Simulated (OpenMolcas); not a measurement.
# Pd⁵⁺ among point charges: CASSCF and CASPT2 levels and susceptibility

How does a field of 6 point charges split the states of Pd⁵⁺, and what χT follows?

The numbers are computed with OpenMolcas 26.06 (state-averaged CASSCF and CASPT2, spin-orbit coupling by RASSI with atomic mean-field integrals), except any that are marked as measured or tabulated.

**1. The atom as given**

- Species: Pd⁵⁺ (palladium, Z = 46, 41 electrons)
- Basis: ANO-RCC-VDZP [6s5p3d1f], 43 functions
- Scalar Hamiltonian: DKH2, point nucleus
- Inactive shells: 1s 2s 2p 3s 3p 3d 4s 4p
- Active space: 5 electrons in 5 orbitals (4d)
- Some configurations of this space: 4d⁵
- Orbitals: optimised for each spin and parity, averaged over all roots

The outer shells:

4d5
```
4d [↑ ][↑ ][↑ ][↑ ][↑ ]
```

The ion sits among 6 point charges of -0.85 e arranged as an octahedron (Oh), 1.78 Å from the ion.

Each step is its own input file, run in one work folder so that later steps find the files of earlier ones. Labels, J, g values, rates, χT and fits are worked out afterwards by a script from the matrices that RASSI stores. The input lists half of the charges; inversion (Group=XYZ) makes the rest.

**2. Basis and integrals**

Input file a.inp:

```
&GATEWAY
Coord
1

Pd 0.0 0.0 0.0
Basis=ANO-RCC-VDZP
Group=XYZ
NoMove
AngMom=0.0 0.0 0.0
AMFI
XField
3 Angstrom 0
1.780000 0.000000 0.000000 -0.850000
0.000000 1.780000 0.000000 -0.850000
0.000000 0.000000 1.780000 -0.850000
&SEWARD
```

The run is started by

```sh
$ OMP_NUM_THREADS=1 MOLCAS_MEM=1689 MOLCAS_PROJECT=a pymolcas a.inp > a.log
```

What it wrote:

```text
Basis set label: PD.ANO-RCC...6S5P3D1F.

      Electronic valence basis set:
      ------------------
      Associated Effective Charge  46.000000 au
      Associated Actual Charge     46.000000 au
      Nuclear Model: Point charge

      Shell  nPrim  nBasis  Cartesian Spherical Contaminant
         s      21       6        X
         p      18       5        X
         d      13       3                 X
         f       6       1                 X
                  Relativistic Douglas-Kroll-Hess integrals:
                    - DKH order of Hamiltonian: 2
                    - DKH order of Properties : 0
                  Atomic mean-field integrals
```

**3. CASSCF: sextets of even parity, 1 root**

Input file a.inp:

```
&RASSCF
FileOrb=start.orb
Symmetry=1
Spin=6
nActEl=5 0 0
Inactive=9 9
Ras2=5 0
CIRoot=1 1 1
SDav=1
CIMx=300
Iter=120 100
PrWF=0.3
OrbListing=Nothing
MaxOrb=0
>>> COPY $Project.JobIph JOB001
```

start.orb holds the contracted functions of the basis, ordered by shell, or the orbitals of the step before.

What it wrote:

```text
Wave function specifications:
      -----------------------------

      Number of closed shell electrons          36
      Number of electrons in active shells       5
      Max number of holes in RAS1 space          0
      Max nr of electrons in RAS3 space          0
      Number of inactive orbitals               18
      Number of active orbitals                  5
      Number of secondary orbitals              20
      Spin quantum number                      2.5
      State symmetry                             1
Orbital specifications:
      -----------------------

      Symmetry species                           1   2
                                                ag  au
      Frozen orbitals                            0   0
      Inactive orbitals                          9   9
      Active orbitals                            5   0
      RAS1 orbitals                              0   0
      RAS2 orbitals                              5   0
      RAS3 orbitals                              0   0
      Secondary orbitals                         7  13
      Deleted orbitals                           0   0
      Number of basis functions                 21  22
      Number of CSFs                             1
      Number of root(s) required                 1
      Iter CI   SX   CI       RASSCF       Energy    max ROT     max BLB   max BLB  Level Ln srch  Step   QN
          iter iter root      energy       change     param      element    value   shift minimum  type update
 Nr of preliminary CI iterations:   1
      Total energies have been shifted. Add                -5000.00 au
        1   1    6    1   -42.41500552    0.00E+00   2.50E-01*   8  11 2  7.45E-01*  0.00   0.00    SX    NO
        2   1    6    1   -43.47498616   -1.06E+00*  4.37E-02    9  15 2  1.82E-01*  0.00   0.00    SX    NO
        3   1    5    1   -43.50451032   -2.95E-02* -2.06E-03    9  15 2  2.45E-02*  0.00   0.00    SX    NO
        4   1    4    1   -43.50474907   -2.39E-04*  1.08E-03   10  17 1  1.76E-03*  0.00   0.00    SX    NO
        5   1    4    1   -43.50475707   -8.00E-06*  1.90E-04    7  13 2  8.59E-04*  0.00   0.79    QN   YES
        6   1    4    1   -43.50475778   -7.11E-07*  3.05E-06    9  12 2 -2.54E-05   0.00   1.01    QN   YES
        7   1    3    1   -43.50475778   -4.49E-10   2.19E-07    9  12 2 -1.31E-06   0.00   1.05    QN   YES
      Convergence after  7 iterations
        8   1    3    1   -43.50475778    1.82E-12   2.19E-07    9  19 2  5.79E-08   0.00   1.05    QN   YES
      Natural orbitals and occupation numbers for root  1
      sym 1:   1.000000   1.000000   1.000000   1.000000   1.000000
::    RASSCF root number  1 Total energy:  -5043.50475778
```

**4. Reference wave functions, quartets of even parity, 24 roots**

Input file a.inp:

```
&RASSCF
FileOrb=start.orb
Symmetry=1
Spin=4
nActEl=5 0 0
Inactive=9 9
Ras2=5 0
CIRoot=24 24 1
SDav=24
CIMx=300
Iter=120 100
PrWF=0.3
OrbListing=Nothing
MaxOrb=0
>>> COPY $Project.JobIph JOB002
```

What it wrote, cut to the lines that bear on the results:

```text
[...]
      Number of active orbitals                  5
[...]
      Spin quantum number                      1.5
[...]
      Active orbitals                            5   0
[...]
      Number of CSFs                            24
      Number of root(s) required                24
[...]
      Convergence after  7 iterations
[...]
      Natural orbitals and occupation numbers for root  1
      sym 1:   1.016801   1.538536   0.815397   1.185228   0.444038
      Natural orbitals and occupation numbers for root  2
      sym 1:   1.507928   1.223301   0.780412   1.009492   0.478867
      Natural orbitals and occupation numbers for root  3
      sym 1:   1.042869   1.013362   0.315901   1.681011   0.946857
::    RASSCF root number  1 Total energy:  -5043.36130076
::    RASSCF root number  2 Total energy:  -5043.36130076
::    RASSCF root number  3 Total energy:  -5043.36130076
[...]
::    RASSCF root number 21 Total energy:  -5043.25331329
::    RASSCF root number 22 Total energy:  -5043.25096017
::    RASSCF root number 23 Total energy:  -5043.25096017
::    RASSCF root number 24 Total energy:  -5043.25096017
```

**5. CASSCF: doublets of even parity, 75 roots**

Input file a.inp:

```
&RASSCF
FileOrb=start.orb
Symmetry=1
Spin=2
nActEl=5 0 0
Inactive=9 9
Ras2=5 0
CIRoot=75 75 1
SDav=75
CIMx=300
Iter=120 100
PrWF=0.3
OrbListing=Nothing
MaxOrb=0
>>> COPY $Project.JobIph JOB003
```

The run is started by

```sh
$ OMP_NUM_THREADS=1 MOLCAS_MEM=1689 MOLCAS_PROJECT=a pymolcas a.inp > a.log
```

What it wrote, cut to the lines that bear on the results:

```text
[...]
      Number of active orbitals                  5
[...]
      Spin quantum number                      0.5
[...]
      Active orbitals                            5   0
[...]
      Number of CSFs                            75
      Number of root(s) required                75
[...]
      Convergence after  6 iterations
[...]
      Natural orbitals and occupation numbers for root  1
      sym 1:   1.597918   1.584920   0.359343   1.035728   0.422091
      Natural orbitals and occupation numbers for root  2
      sym 1:   1.574425   1.062654   0.447223   1.564948   0.350749
      Natural orbitals and occupation numbers for root  3
      sym 1:   1.030796   1.587978   0.362272   1.603036   0.415917
::    RASSCF root number  1 Total energy:  -5043.29876074
::    RASSCF root number  2 Total energy:  -5043.29876074
::    RASSCF root number  3 Total energy:  -5043.29876074
[...]
::    RASSCF root number 27 Total energy:  -5043.24129272
::    RASSCF root number 28 Total energy:  -5043.24129272
::    RASSCF root number 29 Total energy:  -5043.24014865
::    RASSCF root number 30 Total energy:  -5043.24014865
```

**6. State interaction with spin-orbit coupling**

Input file a.inp:

```
&RASSI
NrOfJobIphs=3 1 24 75
1
1 2 3 4 5 6 7 8 9 10 11 12 13 14 15 16 17 18 19 20 21 22 23 24
1 2 3 4 5 6 7 8 9 10 11 12 13 14 15 16 17 18 19 20 21 22 23 24 25 26 27
28 29 30 31 32 33 34 35 36 37 38 39 40 41 42 43 44 45 46 47 48 49 50 51
52 53 54 55 56 57 58 59 60 61 62 63 64 65 66 67 68 69 70 71 72 73 74 75
IphNames
JOB001
JOB002
JOB003
EJob
SpinOrbit
DIPRint=1.0
SOCoupling=1000.0
Subsets=2
Property=9
'ANGMOM' 1 'ANGMOM' 2 'ANGMOM' 3 'MLTPL  1' 1 'MLTPL  1' 2 'MLTPL  1' 3
'AMFI' 1 'AMFI' 2 'AMFI' 3
SOProperty=3
'ANGMOM' 1 'ANGMOM' 2 'ANGMOM' 3
```

What it wrote:

```text
SPIN-FREE ENERGIES:
  (Shifted by EMIN (a.u.) =      -5043.5047577838)

 SF State       Relative EMIN(au)   Rel lowest level(eV)    D:o, cm**(-1)      L_eff

     1             0.0000000000        0.0000000000              0.0000         0.0
     2             0.1434570273        3.9036645788          31485.1782         3.6
     3             0.1434570273        3.9036645788          31485.1782         3.6
     4             0.1434570273        3.9036645788          31485.1782         3.6
     5             0.1492291819        4.0607329075          32752.0197         4.0
     6             0.1492291819        4.0607329075          32752.0197         4.0
     7             0.1492291819        4.0607329075          32752.0197         4.0
     8             0.1506211141        4.0986093133          33057.5135         4.0
     9             0.1506211141        4.0986093133          33057.5135         4.0
    10             0.1507877825        4.1031445918          33094.0930         4.0
    11             0.1827559737        4.9730433890          40110.3000         1.8
    12             0.1827559737        4.9730433890          40110.3000         1.8
    13             0.1827559737        4.9730433890          40110.3000         1.8
    14             0.1827675435        4.9733582193          40112.8392         2.0
    15             0.1827675435        4.9733582193          40112.8392         2.0
    16             0.1827675435        4.9733582193          40112.8392         2.0
    17             0.1854031865        5.0450777177          40691.2960         2.0
    18             0.1854031865        5.0450777177          40691.2960         2.0
    26             0.2059970475        5.6054652255          45211.1261         5.6
    27             0.2059970475        5.6054652255          45211.1261         5.6
    28             0.2059970475        5.6054652255          45211.1261         5.6
    29             0.2104131384        5.7256331815          46180.3460         5.7
    30             0.2113149362        5.7501723481          46378.2677         5.9
    31             0.2113149362        5.7501723481          46378.2677         5.9
    32             0.2113149362        5.7501723481          46378.2677         5.9
    33             0.2129947287        5.7958818308          46746.9396         5.8
    34             0.2129947287        5.7958818308          46746.9396         5.8
    35             0.2129947287        5.7958818308          46746.9396         5.8
    36             0.2145388809        5.8379003534          47085.8418         6.0
    37             0.2145388809        5.8379003534          47085.8418         6.0
    38             0.2161738593        5.8823903812          47444.6781         6.0
    39             0.2346129099        6.3841425105          51491.5819         3.3
    40             0.2346129099        6.3841425105          51491.5819         3.3
    41             0.2346129099        6.3841425105          51491.5819         3.3
    42             0.2415840870        6.5738379016          53021.5784         2.7
    43             0.2415840870        6.5738379016          53021.5784         2.7
    44             0.2488859640        6.7725320982          54624.1552         3.3
    45             0.2488859640        6.7725320982          54624.1552         3.3
    46             0.2488859640        6.7725320982          54624.1552         3.3
    19             0.2500311418        6.8036939738          54875.4927         3.0
Eigenvalues of complex Hamiltonian:
   -----------------------------------
  (Shifted by EMIN (a.u.) =      -5043.5047577838)

 SO State       Relative EMIN(au)   Rel lowest level(eV)    D:o, cm**(-1)     J-value

     1            -0.0025009461        0.0000000000              0.0000         2.0
     2            -0.0025009461        0.0000000000              0.0000         2.0
     3            -0.0024994983        0.0000393968              0.3178         1.9
     4            -0.0024994983        0.0000393968              0.3178         2.0
     5            -0.0024994983        0.0000393968              0.3178         1.8
     6            -0.0024994983        0.0000393968              0.3178         2.2
     7             0.1369234749        3.7939317719          30600.1234         2.8
     8             0.1369234749        3.7939317719          30600.1234         2.8
     9             0.1397688896        3.8713594486          31224.6197         3.3
    10             0.1397688896        3.8713594486          31224.6197         3.2
    11             0.1397688896        3.8713594486          31224.6197         3.3
    12             0.1397688896        3.8713594486          31224.6197         3.1
    13             0.1400482137        3.8789602462          31285.9243         3.2
    14             0.1400482137        3.8789602462          31285.9243         2.5
    15             0.1400482137        3.8789602462          31285.9243         2.5
    16             0.1400482137        3.8789602462          31285.9243         3.4
    17             0.1422534615        3.9389680942          31769.9202         2.9
    18             0.1422534615        3.9389680942          31769.9202         2.9
    19             0.1435859283        3.9752263638          32062.3629         2.5
    20             0.1435859283        3.9752263638          32062.3629         2.5
    21             0.1457308367        4.0335922961          32533.1159         3.1
    22             0.1457308367        4.0335922961          32533.1159         3.1
    23             0.1457308367        4.0335922961          32533.1159         3.0
    24             0.1457308367        4.0335922961          32533.1159         2.9
    25             0.1472896116        4.0760087205          32875.2274         3.1
    26             0.1472896116        4.0760087204          32875.2274         4.3
    27             0.1472896116        4.0760087204          32875.2274         4.3
    28             0.1472896116        4.0760087205          32875.2274         3.0
    29             0.1473300150        4.0771081522          32884.0949         4.4
    30             0.1473300150        4.0771081522          32884.0949         4.4
    31             0.1477516353        4.0885810257          32976.6299         3.8
    32             0.1477516353        4.0885810257          32976.6299         3.8
    33             0.1478659037        4.0916904273          33001.7089         3.4
    34             0.1478659037        4.0916904273          33001.7089         4.6
    35             0.1478659037        4.0916904273          33001.7089         3.6
    36             0.1478659037        4.0916904273          33001.7089         4.4
    37             0.1489144855        4.1202237913          33231.8460         3.2
    38             0.1489144855        4.1202237913          33231.8460         3.2
    39             0.1490698046        4.1244502413          33265.9346         2.8
    40             0.1490698046        4.1244502413          33265.9346         2.8
    41             0.1490698046        4.1244502413          33265.9346         4.1
Weights of the five most important spin-orbit-free states for each spin-orbit state.

 SO State  Total energy (au)           Spin-free states, spin, and weights
 -------------------------------------------------------------------------------------------------------
    1        -0.002501       1 2.5  0.9855   11 1.5  0.0036   13 1.5  0.0036   12 1.5  0.0036    3 1.5  0.0012
    2        -0.002501       1 2.5  0.9855   11 1.5  0.0036   12 1.5  0.0036   13 1.5  0.0036    3 1.5  0.0012
    3        -0.002499       1 2.5  0.9855   11 1.5  0.0037   12 1.5  0.0036   13 1.5  0.0034    3 1.5  0.0013
    4        -0.002499       1 2.5  0.9855   12 1.5  0.0055   11 1.5  0.0031   13 1.5  0.0022    4 1.5  0.0018
    5        -0.002499       1 2.5  0.9855   13 1.5  0.0042   12 1.5  0.0036   11 1.5  0.0030    2 1.5  0.0013
    6        -0.002499       1 2.5  0.9855   11 1.5  0.0046   13 1.5  0.0045   12 1.5  0.0016    2 1.5  0.0015
    7         0.136923       3 1.5  0.2682    2 1.5  0.2682    4 1.5  0.2682    6 1.5  0.0189    7 1.5  0.0189
    8         0.136923       3 1.5  0.2682    2 1.5  0.2682    4 1.5  0.2682    6 1.5  0.0189    5 1.5  0.0189
    9         0.139769       4 1.5  0.5055    2 1.5  0.2624    3 1.5  0.1454   16 1.5  0.0150   14 1.5  0.0125
   10         0.139769       3 1.5  0.4728    2 1.5  0.2394    4 1.5  0.2011   15 1.5  0.0151   14 1.5  0.0120
   11         0.139769       4 1.5  0.4132    2 1.5  0.3853    3 1.5  0.1147   16 1.5  0.0155   14 1.5  0.0110
   12         0.139769       3 1.5  0.4848    2 1.5  0.3306    4 1.5  0.0978   15 1.5  0.0170   43 0.5  0.0094
```

Time for these steps: 31 s (1 thread of Intel Xeon Platinum 8488C (Sapphire Rapids), shared host).

States without spin-orbit coupling:

```tsv
state	degeneracy	E (cm-1)	free-ion L (%)
6A1	1	0	S (100)
4T1	3	31485	G (83)
4T2	3	32752	G (99)
4E	2	33058	G (100)
4A1	1	33094	G (100)
4T1	3	40110	P (83)
4T2	3	40113	D (97)
4E	2	40691	D (100)
2T2	3	45211	I (78)
2A2	1	46180	I (88)
2T1	3	46378	I (91)
2T2	3	46747	I (93)
2E	2	47086	I (98)
2A1	1	47445	I (100)
2T2	3	51492	D (56)
2E	2	53022	D (84)
2T1	3	54624	F (80)
4T1	3	54875	F (99)
4A2	1	55186	F (100)
4T2	3	55702	F (96)
2T2	3	55969	F (39)
2A2	1	55985	F (88)
2T1	3	57824	H (79)
2E	2	58075	G (51)
```

With spin-orbit coupling:

```csv
E (cm-1),Degeneracy,Label,2S+1,g
0.0,2,Γ7,6,3.33 3.33 3.33
0.3,4,Γ8,6,
30600,2,Γ7,4,2.26 2.26 2.26
31225,4,Γ8,4,
31286,4,Γ8,4,
31770,2,Γ6,4,2.30 2.30 2.30
32062,2,Γ7,4,1.92 1.92 1.92
32533,4,Γ8,4,
32875,4,Γ8,4,
32884,2,Γ6,4,4.49 4.49 4.49
32977,2,Γ7,4,2.37 2.37 2.37
33002,4,Γ8,4,
33232,2,Γ6,4,0.53 0.53 0.53
33266,4,Γ8,4,
37035,4,Γ8,4,
37638,2,Γ7,4,2.40 2.40 2.40
37991,4,Γ8,4,
39154,2,Γ6,4,0.71 0.71 0.71
39746,2,Γ6,4,2.14 2.14 2.14
40110,4,Γ8,4,
40659,2,Γ7,4,4.07 4.07 4.07
42175,2,Γ6,4,0.83 0.83 0.83
42436,4,Γ8,4,
42852,2,Γ7,4,2.32 2.32 2.32
```

The table of states holds 24 of 43 computed; the rest, higher up, is left out. Principal g values are given for doublets only; a zero marks a field direction without first-order Zeeman splitting.

Powder χT (cm³ K/mol): 4.35 at 2 K, 4.36 at 5 K, 4.36 at 10 K, 4.36 at 20 K, 4.36 at 50 K, 4.36 at 100 K, 4.36 at 150 K, 4.36 at 200 K, 4.36 at 250 K, 4.36 at 300 K.

A ligand-field fit to the states below 45000 cm-1 gives 10Dq = 3624 cm-1, B = 1084 cm-1 and C = 4439 cm-1 (C/B = 4.09), with a deviation of 31 cm-1.

Orbitals of the lowest block (energies include the constant potential of the surroundings):

```tsv
shell	space	energy (hartree)	mean occupation	⟨r²⟩ (bohr²)
1s	inactive	-900.4414	2.000	0.00133
2s	inactive	-135.7838	2.000	0.0224
2p	inactive	-121.7165	6.000	0.0177
3s	inactive	-26.9549	2.000	0.163
3p	inactive	-22.1989	6.000	0.165
3d	inactive	-14.6195	10.000	0.151
4s	inactive	-5.1250	2.000	1.02
4p	inactive	-3.6194	6.000	1.15
4d	RAS2		5.000	1.68
```

(Part 1 of 2 ends here.)
